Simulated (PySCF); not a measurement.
# C6H15N: NMR shifts

What NMR shifts should C6H15N (`CN(C)C(C)(C)C`) show?

The runs use PySCF 2.14.0, with density-fitted response routines of our own; the level of theory stands in each step. All values are computed, except where a source is named. Atoms count from 0, in the outputs and in this text.

## (1) The molecule as given

22 atoms, charge 0, multiplicity 1; geometry from: GFN2-xTB.

Bonds of the start (Å): C0–N1 1.45, N1–C2 1.45, N1–C3 1.47, C3–C4 1.54, C3–C5 1.54, C3–C6 1.54, C0–H7 1.09, C0–H8 1.09, C0–H9 1.10, C2–H10 1.09, C2–H11 1.10, C2–H12 1.09, C4–H13 1.09, C4–H14 1.09, C4–H15 1.09, C5–H16 1.09, C5–H17 1.09, C5–H18 1.09, C6–H19 1.09, C6–H20 1.09, C6–H21 1.09.

## (2) NMR shieldings: PBE0/pcSseg-1

Job settings and geometry (Å):

```
{"job": {"kind": "nmr", "xc": "PBE0", "basis": "pcSseg-1"}, "charge": 0, "multiplicity": 1}
C      1.325650    -1.225176     0.838033
N      0.906993     0.063830     0.326012
C      1.781947     0.459062    -0.759098
C     -0.532115     0.198087     0.056140
C     -1.045796    -0.721832    -1.065570
C     -1.306314    -0.110819     1.346364
C     -0.827594     1.657292    -0.322551
H      0.764492    -1.482280     1.731059
H      2.377575    -1.152453     1.115860
H      1.226189    -2.042077     0.106872
H      1.563464     1.474156    -1.076326
H      1.726690    -0.207281    -1.633838
H      2.807725     0.439511    -0.389427
H     -0.884477    -1.767887    -0.815852
H     -2.112300    -0.566107    -1.205507
H     -0.544083    -0.506655    -2.006098
H     -0.843641     0.399650     2.186705
H     -1.335791    -1.177426     1.551478
H     -2.332532     0.234578     1.251592
H     -1.897022     1.843252    -0.265385
H     -0.508952     1.881544    -1.336933
H     -0.320518     2.328417     0.365621
```

Method: GIAO PBE0/pcSseg-1 NMR shielding, non-relativistic, gas phase.

Predict these results of the whole session: 13C shifts against TMS (PBE0/pcSseg-1, means over atoms taken as alike); 1H shifts against TMS (PBE0/pcSseg-1, means over atoms taken as alike); 15N shifts against NH3 (PBE0/pcSseg-1).

**Answer**, as computed:

```
                                                               quantity                                 value
13C shifts against TMS (PBE0/pcSseg-1, means over atoms taken as alike)                  54.2, 40.3, 27.7 ppm
 1H shifts against TMS (PBE0/pcSseg-1, means over atoms taken as alike)                        2.31, 1.10 ppm
                                 15N shifts against NH3 (PBE0/pcSseg-1)                              52.9 ppm
                               measured, and computed on the same scale  C3 δ 53.6, 54.2; C4 δ 25.4, 27.7 ppm
```

**Reading.** The most deshielded carbon is C3 (fully substituted sp3 carbon bonded to N), at 54.2 ppm: deshielded by the electronegative neighbour. H7, H8, H9, H10, H11, H12 (mean) (hydrogen on a methyl carbon bonded to N) lies farthest downfield among hydrogen, at 2.31 ppm; its carbon carries N, an electronegative neighbour. At PBE0/pcSseg-1: The largest span, 74 ppm, is at N1, where the paramagnetic term is -109 ppm. 2 measured 13C shifts can be compared: mean absolute error 1.4 ppm, mean signed error +1.4 ppm. Vibration, temperature and solvent are missing from the calculation, and it holds one conformer, so part of the miss against the measured shifts is not the functional's.

**Sources of the measured values.**

Pretsch, Buehlmann, Badertscher, Structure Determination of Organic Compounds, 4th ed. (2009) reports, for a solution: 13C shift of C3 against TMS 53.6 ppm; 13C shift of C4, C5, C6 against TMS 25.4 ppm.

Run time: the PBE0/pcSseg-1 NMR shielding run behind this (22 atoms in its input) took 31 s of wall time on one thread (processor not recorded).
